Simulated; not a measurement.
# Hf5Te4: the cost of one run

Program: an electronic-structure code. Level of theory: DFT PBE, scalar-relativistic, plane waves, PAW. These are calculated values, not measurements.

## Step 1: The structure to begin with

The structure is tetragonal, space group I4/m (No. 87). Conventional cell: a = 10.704 Å, b = 10.704 Å, c = 3.788 Å, α = 90.00°, β = 90.00°, γ = 90.00°. Around Hf (site symmetry m) lie 5 Te at 2.90 to 2.91 Å and 2 Hf at 3.12 Å. Around Hf (site symmetry 4/m) lie 4 Te at 3.09 Å and 8 Hf at 3.12 Å. Around Te (site symmetry m) lie 6 Hf at 2.90 to 3.09 Å.

As a file:

```cif
data_structure
_symmetry_space_group_name_H-M 'P 1'
_symmetry_Int_Tables_number 1
_cell_length_a 10.7042
_cell_length_b 10.7042
_cell_length_c 11.3655
_cell_angle_alpha 90.000
_cell_angle_beta 90.000
_cell_angle_gamma 90.000
_cell_volume 1302.26
loop_
_atom_site_label
_atom_site_type_symbol
_atom_site_fract_x
_atom_site_fract_y
_atom_site_fract_z
_atom_site_occupancy
Hf1 Hf 0.36814 0.31015 0.00000 1
Hf2 Hf 0.36814 0.31015 0.33333 1
Hf3 Hf 0.86814 0.81015 0.16667 1
Hf4 Hf 0.36814 0.31015 0.66667 1
Hf5 Hf 0.86814 0.81015 0.50000 1
Hf6 Hf 0.86814 0.81015 0.83333 1
Hf7 Hf 0.31015 0.63186 0.00000 1
Hf8 Hf 0.81015 0.13186 0.16667 1
Hf9 Hf 0.31015 0.63186 0.33333 1
Hf10 Hf 0.81015 0.13186 0.50000 1
Hf11 Hf 0.31015 0.63186 0.66667 1
Hf12 Hf 0.81015 0.13186 0.83333 1
Hf13 Hf 0.68985 0.36814 0.00000 1
Hf14 Hf 0.18985 0.86814 0.16667 1
Hf15 Hf 0.68985 0.36814 0.33333 1
Hf16 Hf 0.18985 0.86814 0.50000 1
Hf17 Hf 0.68985 0.36814 0.66667 1
Hf18 Hf 0.18985 0.86814 0.83333 1
Hf19 Hf 0.13186 0.18985 0.16667 1
Hf20 Hf 0.63186 0.68985 0.00000 1
Hf21 Hf 0.13186 0.18985 0.50000 1
Hf22 Hf 0.63186 0.68985 0.33333 1
Hf23 Hf 0.13186 0.18985 0.83333 1
Hf24 Hf 0.63186 0.68985 0.66667 1
Hf25 Hf 0.00000 0.00000 0.00000 1
Hf26 Hf 0.00000 0.00000 0.33333 1
Hf27 Hf 0.50000 0.50000 0.16667 1
Hf28 Hf 0.00000 0.00000 0.66667 1
Hf29 Hf 0.50000 0.50000 0.50000 1
Hf30 Hf 0.50000 0.50000 0.83333 1
Te1 Te 0.28398 0.05161 0.00000 1
Te2 Te 0.28398 0.05161 0.33333 1
Te3 Te 0.78398 0.55161 0.16667 1
Te4 Te 0.28398 0.05161 0.66667 1
Te5 Te 0.78398 0.55161 0.50000 1
Te6 Te 0.78398 0.55161 0.83333 1
Te7 Te 0.05161 0.71602 0.00000 1
Te8 Te 0.55161 0.21602 0.16667 1
Te9 Te 0.05161 0.71602 0.33333 1
Te10 Te 0.55161 0.21602 0.50000 1
Te11 Te 0.05161 0.71602 0.66667 1
Te12 Te 0.55161 0.21602 0.83333 1
Te13 Te 0.94839 0.28398 0.00000 1
Te14 Te 0.44839 0.78398 0.16667 1
Te15 Te 0.94839 0.28398 0.33333 1
Te16 Te 0.44839 0.78398 0.50000 1
Te17 Te 0.94839 0.28398 0.66667 1
Te18 Te 0.44839 0.78398 0.83333 1
Te19 Te 0.21602 0.44839 0.16667 1
Te20 Te 0.71602 0.94839 0.00000 1
Te21 Te 0.21602 0.44839 0.50000 1
Te22 Te 0.71602 0.94839 0.33333 1
Te23 Te 0.21602 0.44839 0.83333 1
Te24 Te 0.71602 0.94839 0.66667 1
```

The runs take a perfect supercell of 54 atoms; the defect goes to fractional position (0.284, 0.052, 0.000).

## Step 2: The perfect supercell

The input, input.yaml:

```yaml
crystal:
  lattice:
    - [10.704228, 0.0, 0.0]
    - [0.0, 10.704228, 0.0]
    - [0.0, 0.0, 11.365453]
  atoms:
    - { symbol: Hf, position: [0.368138, 0.310152, 0.0] }
    - { symbol: Hf, position: [0.368138, 0.310152, 0.333333] }
    - { symbol: Hf, position: [0.868138, 0.810152, 0.166667] }
    - { symbol: Hf, position: [0.368138, 0.310152, 0.666667] }
    - { symbol: Hf, position: [0.868138, 0.810152, 0.5] }
    - { symbol: Hf, position: [0.868138, 0.810152, 0.833333] }
    - { symbol: Hf, position: [0.310152, 0.631862, 0.0] }
    - { symbol: Hf, position: [0.810152, 0.131862, 0.166667] }
    - { symbol: Hf, position: [0.310152, 0.631862, 0.333333] }
    - { symbol: Hf, position: [0.810152, 0.131862, 0.5] }
    - { symbol: Hf, position: [0.310152, 0.631862, 0.666667] }
    - { symbol: Hf, position: [0.810152, 0.131862, 0.833333] }
    - { symbol: Hf, position: [0.689848, 0.368138, 0.0] }
    - { symbol: Hf, position: [0.189848, 0.868138, 0.166667] }
    - { symbol: Hf, position: [0.689848, 0.368138, 0.333333] }
    - { symbol: Hf, position: [0.189848, 0.868138, 0.5] }
    - { symbol: Hf, position: [0.689848, 0.368138, 0.666667] }
    - { symbol: Hf, position: [0.189848, 0.868138, 0.833333] }
    - { symbol: Hf, position: [0.131862, 0.189848, 0.166667] }
    - { symbol: Hf, position: [0.631862, 0.689848, 0.0] }
    - { symbol: Hf, position: [0.131862, 0.189848, 0.5] }
    - { symbol: Hf, position: [0.631862, 0.689848, 0.333333] }
    - { symbol: Hf, position: [0.131862, 0.189848, 0.833333] }
    - { symbol: Hf, position: [0.631862, 0.689848, 0.666667] }
    - { symbol: Hf, position: [0.0, 0.0, 0.0] }
    - { symbol: Hf, position: [0.0, 0.0, 0.333333] }
    - { symbol: Hf, position: [0.5, 0.5, 0.166667] }
    - { symbol: Hf, position: [0.0, 0.0, 0.666667] }
    - { symbol: Hf, position: [0.5, 0.5, 0.5] }
    - { symbol: Hf, position: [0.5, 0.5, 0.833333] }
    - { symbol: Te, position: [0.283978, 0.051612, 0.0] }
    - { symbol: Te, position: [0.283978, 0.051612, 0.333333] }
    - { symbol: Te, position: [0.783978, 0.551612, 0.166667] }
    - { symbol: Te, position: [0.283978, 0.051612, 0.666667] }
    - { symbol: Te, position: [0.783978, 0.551612, 0.5] }
    - { symbol: Te, position: [0.783978, 0.551612, 0.833333] }
    - { symbol: Te, position: [0.051612, 0.716022, 0.0] }
    - { symbol: Te, position: [0.551612, 0.216022, 0.166667] }
    - { symbol: Te, position: [0.051612, 0.716022, 0.333333] }
    - { symbol: Te, position: [0.551612, 0.216022, 0.5] }
    - { symbol: Te, position: [0.051612, 0.716022, 0.666667] }
    - { symbol: Te, position: [0.551612, 0.216022, 0.833333] }
    - { symbol: Te, position: [0.948388, 0.283978, 0.0] }
    - { symbol: Te, position: [0.448388, 0.783978, 0.166667] }
    - { symbol: Te, position: [0.948388, 0.283978, 0.333333] }
    - { symbol: Te, position: [0.448388, 0.783978, 0.5] }
    - { symbol: Te, position: [0.948388, 0.283978, 0.666667] }
    - { symbol: Te, position: [0.448388, 0.783978, 0.833333] }
    - { symbol: Te, position: [0.216022, 0.448388, 0.166667] }
    - { symbol: Te, position: [0.716022, 0.948388, 0.0] }
    - { symbol: Te, position: [0.216022, 0.448388, 0.5] }
    - { symbol: Te, position: [0.716022, 0.948388, 0.333333] }
    - { symbol: Te, position: [0.216022, 0.448388, 0.833333] }
    - { symbol: Te, position: [0.716022, 0.948388, 0.666667] }
basis:
  ecutwfc: 420
  fft_grid_basis: typed
kpoints:
  mp_grid: { grid: [1, 1, 1] }
hamiltonian:
  xc: pbe
  pseudopotentials: { kind: paw }
scf:
  occupations: { method: gaussian, width: 0.05 }
output:
  forces: true
  stress: false
  eigenvalues: true
  bader: false
  write_density: true
  volumetric_format: npy
```

The run is started by

```console
$ dft run input.yaml --threads 8 --pin off --max-ram 16384MiB --backend cpu --events-out ev --progress --plain --runs-dir out
```

**Question.** How long does this run take on 8 threads of AMD EPYC 9R45 (Zen 5), shared host, and how much memory does it need?

About 4.9 s, with a peak of 2.5 GiB.
